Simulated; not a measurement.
# SnH₂ (triplet): correlated methods under varied settings at scale of all distances = 1.136

What do other methods and options give for SnH₂ (triplet) at this geometry, and how long do they take?

Computed with an electronic-structure code, Gaussian basis. Level: the settings change from run to run.

15 further runs of the same task are left out: 7 that didn't finish, 8 set aside as unsound or not needed.

## Step 1: The geometry

The geometry derives from a PBE0/def2-TZVP stationary point (not a proven minimum). All distances are scaled together. No spin-orbit coupling is included. Elements past krypton take def2 core potentials.

3 atoms, charge 0, spin multiplicity 3.

Atoms are counted from 1 here; the program's logs count them from 0.

Bond lengths: Sn1–H2 1.948 Å, Sn1–H3 1.948 Å. Angles: H2–Sn1–H3 119.7°.

## Step 2: CCSDT(Q)/B on ROHF/def2-SVP

Input file in.yaml:

```yaml
crystal:
  periodic: [false, false, false]
  atoms:
    - {symbol: Sn, position_ang: [0.000000, -0.016348, 0.000000]}
    - {symbol: H, position_ang: [0.000000, 0.962707, -1.684407]}
    - {symbol: H, position_ang: [0.000000, 0.962707, 1.684407]}
basis:
  gaussian: {orbitals: def2-SVP}
magnetization: {spin_polarized: false, initial_magnetization: 2}
correlation: {method: ccsdt_q_b, electrons: outside_noble_gas}
```

The run is started by

```bash
$ dft run in.yaml --threads 1 --pin off --events-out ev --progress --plain --max-ram 2393MiB
```

The log of the run, cut to the lines that bear on the results:

```text
Functional definition: HF
  name "HF"
  cite "Fock, Z. Phys. 61, 126 (1930) doi:10.1007/BF01340294"
  parent pbe
[...]
762 factors; integrals over basis functions are off by at most 1.1e-7 eV
[...]
mean field -5834.70412404 eV, -214.4214216540 hartree, gradient 1.7e-6 eV, S^2 2.000000; 1 other end points of the search recorded, 0 dependent functions left out
determinant -5834.70412404 eV, -214.4214216540 hartree, with singles and doubles -5837.15844982 eV, -214.5116164626 hartree
determinant -5831.69959046 eV, -214.3110070815 hartree, with singles and doubles -5834.49976152 eV, -214.4139114698 hartree
9 core orbitals not correlated: weight in the atoms' cores, before any rotation towards them, 1.000 or more for the frozen orbitals, at most 0.000 for the correlated occupied ones
reference -5834.70412404 eV, -214.4214216540 hartree; 4, 2 occupied and 23, 25 virtual orbitals, 762 factors
second order -1.78249187 eV of doubles, -0.03540658 eV of singles
cycle   1  -2.22464030 eV  change   -4.1e-1 eV  update   6.7e-2
[...]
cycle  15  -2.54101249 eV  change   -1.0e-7 eV  update   2.7e-7
perturbative correction -0.00143110 eV, -0.0000525919 hartree
Total energy: -5837.24656763 eV, -214.5148547326 hartree
```

Run time: 3.5 s. Hardware: 1 thread of Arm Neoverse V2, shared host.

From the report: correlation -2.5424 eV; T1 0.026; largest double amplitude 0.09.

## Step 3: CASCI(4,5)/def2-SVP

Edit in.yaml of step 2 so:

```diff
@@ -9,2 +9,2 @@
 magnetization: {spin_polarized: false, initial_magnetization: 2}
-correlation: {method: ccsdt_q_b, electrons: outside_noble_gas}
+correlation: {active_space: {window: {electrons: 4, orbitals: 5}, fixed_orbitals: true}}
```

Launched as before.

The log of the run:

```text
Functional definition: HF
  name "HF"
  cite "Fock, Z. Phys. 61, 126 (1930) doi:10.1007/BF01340294"
  parent pbe
  exchange = exact_x
  correlation = 0
444 factors; integrals over basis functions are off by at most 6.4e-4 eV
mean field evaluation 1: about -5834.1879 eV, gradient 5.9e0 eV
mean field evaluation 2: about -5834.2107 eV, gradient 5.9e0 eV
mean field evaluation 4: about -5834.6835 eV, gradient 1.0e0 eV
mean field evaluation 8: about -5834.7039 eV, gradient 8.1e-2 eV
mean field -5834.70408057 eV, -214.4214200564 hartree, gradient 1.3e-6 eV, S^2 2.000000; 0 other end points of the search recorded, 0 dependent functions left out
reference -5834.70408057 eV, -214.4214200564 hartree; 13, 11 occupied and 23, 25 virtual orbitals, 444 factors
state -5834.96830551 eV, -214.4311301439 hartree
Total energy: -5834.96830551 eV, -214.4311301439 hartree
```

Run time: 0.27 s. Hardware: 1 thread of Arm Neoverse V2, shared host.

From the report: 24 determinants; active occupations 1.97, 1.00, 1.00, 0.02, 0.01.

## Step 4: CCSDT(Q)/def2-SVP

Edit in.yaml of step 3 so:

```diff
@@ -7,4 +7,5 @@
 basis:
-  gaussian: {orbitals: def2-SVP}
+  gaussian: {orbitals: def2-SVP, fitting: {mean_field: def2-universal-jkfit}}
 magnetization: {spin_polarized: false, initial_magnetization: 2}
-correlation: {active_space: {window: {electrons: 4, orbitals: 5}, fixed_orbitals: true}}
+hamiltonian: {xc: {name: r2SCAN}}
+correlation: {method: ccsdt_q, electrons: outside_noble_gas, diis_vectors: 2}
```

Same command.

The log of the run, cut to the lines that bear on the results:

```text
Functional definition: r2SCAN
  name "r2SCAN"
  cite "Furness, Kaplan, Ning, Perdew & Sun, J. Phys. Chem. Lett. 11, 8208 (2020) doi:10.1021/acs.jpclett.0c02405"
  cite "Furness, Kaplan, Ning, Perdew & Sun, J. Phys. Chem. Lett. 11, 9248 (2020) doi:10.1021/acs.jpclett.0c03077"
  parent r2scan
[...]
254 factors; integrals over basis functions are off by at most 4.7e-1 eV
[...]
mean field -5863.22912873 eV, -215.4696962416 hartree, gradient 1.5e-7 eV, S^2 2.000000; 0 other end points of the search recorded, 0 dependent functions left out
9 core orbitals not correlated: weight in the atoms' cores, before any rotation towards them, 0.999 or more for the frozen orbitals, at most 0.000 for the correlated occupied ones
reference -5834.27878558 eV, -214.4057907537 hartree; 4, 2 occupied and 23, 25 virtual orbitals, 254 factors
second order -1.95822489 eV of doubles, -0.25570127 eV of singles
cycle   1  -2.57768070 eV  change   -3.7e-1 eV  update   6.2e-2
[...]
cycle  19  -2.84726729 eV  change   -1.3e-7 eV  update   3.1e-7
perturbative correction -0.00178683 eV, -0.0000656648 hartree
Total energy: -5837.12783970 eV, -214.5104915615 hartree
```

Run time: 3.9 s. Hardware: 1 thread of Arm Neoverse V2, shared host.

From the report: correlation -2.8491 eV; T1 0.032; largest double amplitude 0.09. The orbitals are Kohn-Sham ones, so correlation energy and T1 don't compare with those on Hartree-Fock orbitals.

## Step 5: CCSD/def2-SVP

Input file in.yaml:

```yaml
crystal:
  periodic: [false, false, false]
  atoms:
    - {symbol: Sn, position_ang: [0.000000, -0.016348, 0.000000]}
    - {symbol: H, position_ang: [0.000000, 0.962707, -1.684407]}
    - {symbol: H, position_ang: [0.000000, 0.962707, 1.684407]}
basis:
  gaussian: {orbitals: def2-SVP}
magnetization: {spin_polarized: true, initial_magnetization: 2}
hamiltonian: {xc: {name: B3LYP}}
correlation: {method: ccsd, electrons: outside_noble_gas}
accuracy: high
scf: {omitted_lower_state_checks: [cluster_reference]}
output: {forces: true}
```

The command is unchanged.

The log of the run, cut to the lines that bear on the results:

```text
Functional definition: B3LYP
  name "B3LYP"
  cite "Stephens, Devlin, Chabalowski & Frisch, J. Phys. Chem. 98, 11623 (1994) doi:10.1021/j100096a001"
  cite "Becke, Phys. Rev. A 38, 3098 (1988) doi:10.1103/PhysRevA.38.3098"
  cite "Lee, Yang & Parr, Phys. Rev. B 37, 785 (1988) doi:10.1103/PhysRevB.37.785"
  cite "Vosko, Wilk & Nusair, Can. J. Phys. 58, 1200 (1980) doi:10.1139/p80-159"
[...]
818 factors; integrals over basis functions are off by at most 3.0e-9 eV
[...]
mean field -5863.18225855 eV, -215.4679737940 hartree, gradient 3.2e-8 eV, S^2 2.005486; 0 other end points of the search recorded, 0 dependent functions left out
9 core orbitals not correlated: weight in the atoms' cores, before any rotation towards them, 0.999 or more for the frozen orbitals, at most 0.000 for the correlated occupied ones
reference -5834.37585700 eV, -214.4093580626 hartree; 4, 2 occupied and 23, 25 virtual orbitals, 818 factors
second order -1.92432569 eV of doubles, -0.20590423 eV of singles
cycle   1  -2.49354499 eV  change   -3.6e-1 eV  update   5.9e-2
[...]
cycle  22  -2.69358102 eV  change  -3.2e-10 eV  update  2.5e-10
[...]
Total energy: -5837.06943802 eV, -214.5083453395 hartree
Atom 0 at     0.000000    -0.016348     0.000000 Å, force     0.000000     1.597399    -0.000000 eV/Å
Atom 1 at     0.000000     0.962707    -1.684407 Å, force     0.000000    -0.798699     1.489382 eV/Å
Atom 2 at     0.000000     0.962707     1.684407 Å, force    -0.000000    -0.798699    -1.489382 eV/Å
Dipole moment:    -0.000000    -0.125904    -0.000000 e Å
Checks for a lower state left out: cluster_reference
```

Wall time 7 s (1 thread of Arm Neoverse V2, shared host).

From the report: ⟨S²⟩ of the determinant 2.005 (pure triplet: 2.00); correlation -2.6936 eV; T1 0.037; largest double amplitude 0.08. The orbitals are Kohn-Sham ones, so correlation energy and T1 don't compare with those on Hartree-Fock orbitals.

## Step 6: BCCD on ROHF/def2-SVP

Input file in.yaml:

```yaml
crystal:
  periodic: [false, false, false]
  atoms:
    - {symbol: Sn, position_ang: [0.000000, -0.016348, 0.000000]}
    - {symbol: H, position_ang: [0.000000, 0.962707, -1.684407]}
    - {symbol: H, position_ang: [0.000000, 0.962707, 1.684407]}
basis:
  gaussian: {orbitals: def2-SVP}
magnetization: {spin_polarized: false, initial_magnetization: 2}
correlation: {method: bccd, electrons: all}
output: {forces: true}
```

The command is unchanged.

The log of the run, cut to the lines that bear on the results:

```text
Functional definition: HF
  name "HF"
  cite "Fock, Z. Phys. 61, 126 (1930) doi:10.1007/BF01340294"
  parent pbe
[...]
444 factors; integrals over basis functions are off by at most 6.4e-4 eV
[...]
mean field -5834.70408057 eV, -214.4214200564 hartree, gradient 1.3e-6 eV, S^2 2.000000; 1 other end points of the search recorded, 0 dependent functions left out
[...]
determinant -5834.70408057 eV, -214.4214200564 hartree, with singles and doubles -5838.27812702 eV, -214.5527638408 hartree
determinant -5831.69953430 eV, -214.3110050177 hartree, with singles and doubles -5835.60799643 eV, -214.4546383518 hartree
reference -5834.70408057 eV, -214.4214200564 hartree; 13, 11 occupied and 23, 25 virtual orbitals, 444 factors
second order -2.89047164 eV of doubles, -0.05094012 eV of singles
cycle   1  -3.57031679 eV  change    3.7e-3 eV  update   5.2e-3
[...]
cycle  10  -3.56874265 eV  change    8.9e-7 eV  update   7.3e-7
[...]
Total energy: -5838.27282322 eV, -214.5525689300 hartree
Atom 0 at     0.000000    -0.016348     0.000000 Å, force    -0.000000     1.678000     0.000000 eV/Å
Atom 1 at     0.000000     0.962707    -1.684407 Å, force    -0.000000    -0.839000     1.554956 eV/Å
Atom 2 at     0.000000     0.962707     1.684407 Å, force    -0.000000    -0.839000    -1.554956 eV/Å
Dipole moment:     0.000000    -0.120325     0.000000 e Å
```

It took 6 s on 1 thread of Arm Neoverse V2, shared host.

From the report: correlation -3.5687 eV; largest double amplitude 0.08.

## Step 7: All runs side by side

Where basis and cores are those of an earlier FCI/def2-SVP run (-5837.2462 eV), and the state is the same kind, the miss against it is given.

```csv
level,correlated,functions,energy (eV),from FCI (meV),time
CCSDT(Q)/B on ROHF/def2-SVP,outside noble gas,36,-5837.2466,-0.4,3.5 s
"CASCI(4,5)/def2-SVP",,36,-5834.9683,2277.9,0.27 s
CCSDT(Q)/def2-SVP (on r2SCAN orbitals),outside noble gas,36,-5837.1278,118.4,3.9 s
CCSD/def2-SVP (on B3LYP orbitals),outside noble gas,36,-5837.0694,176.8,7 s
BCCD on ROHF/def2-SVP,all,36,-5838.2728,,6 s
```

## Step 8: Outcome

| quantity | value |
| --- | --- |
| runs | 5 |
| quickest | CASCI(4,5)/def2-SVP, 0.27 s |
| slowest | CCSD/def2-SVP (on B3LYP orbitals), 7 s |

In words: Total energies in different bases, with other cores or another treatment of relativity can't be set against each other. CCSD/def2-SVP (on B3LYP orbitals) took 26 times as long as CASCI(4,5)/def2-SVP; the jobs differ in more than the method. Among the correlated runs with a miss given, it spans -0 to +177 meV. Hartree-Fock, CASSCF and CASCI lack dynamic correlation by design. Cores frozen from Kohn-Sham orbitals shift the total energy.
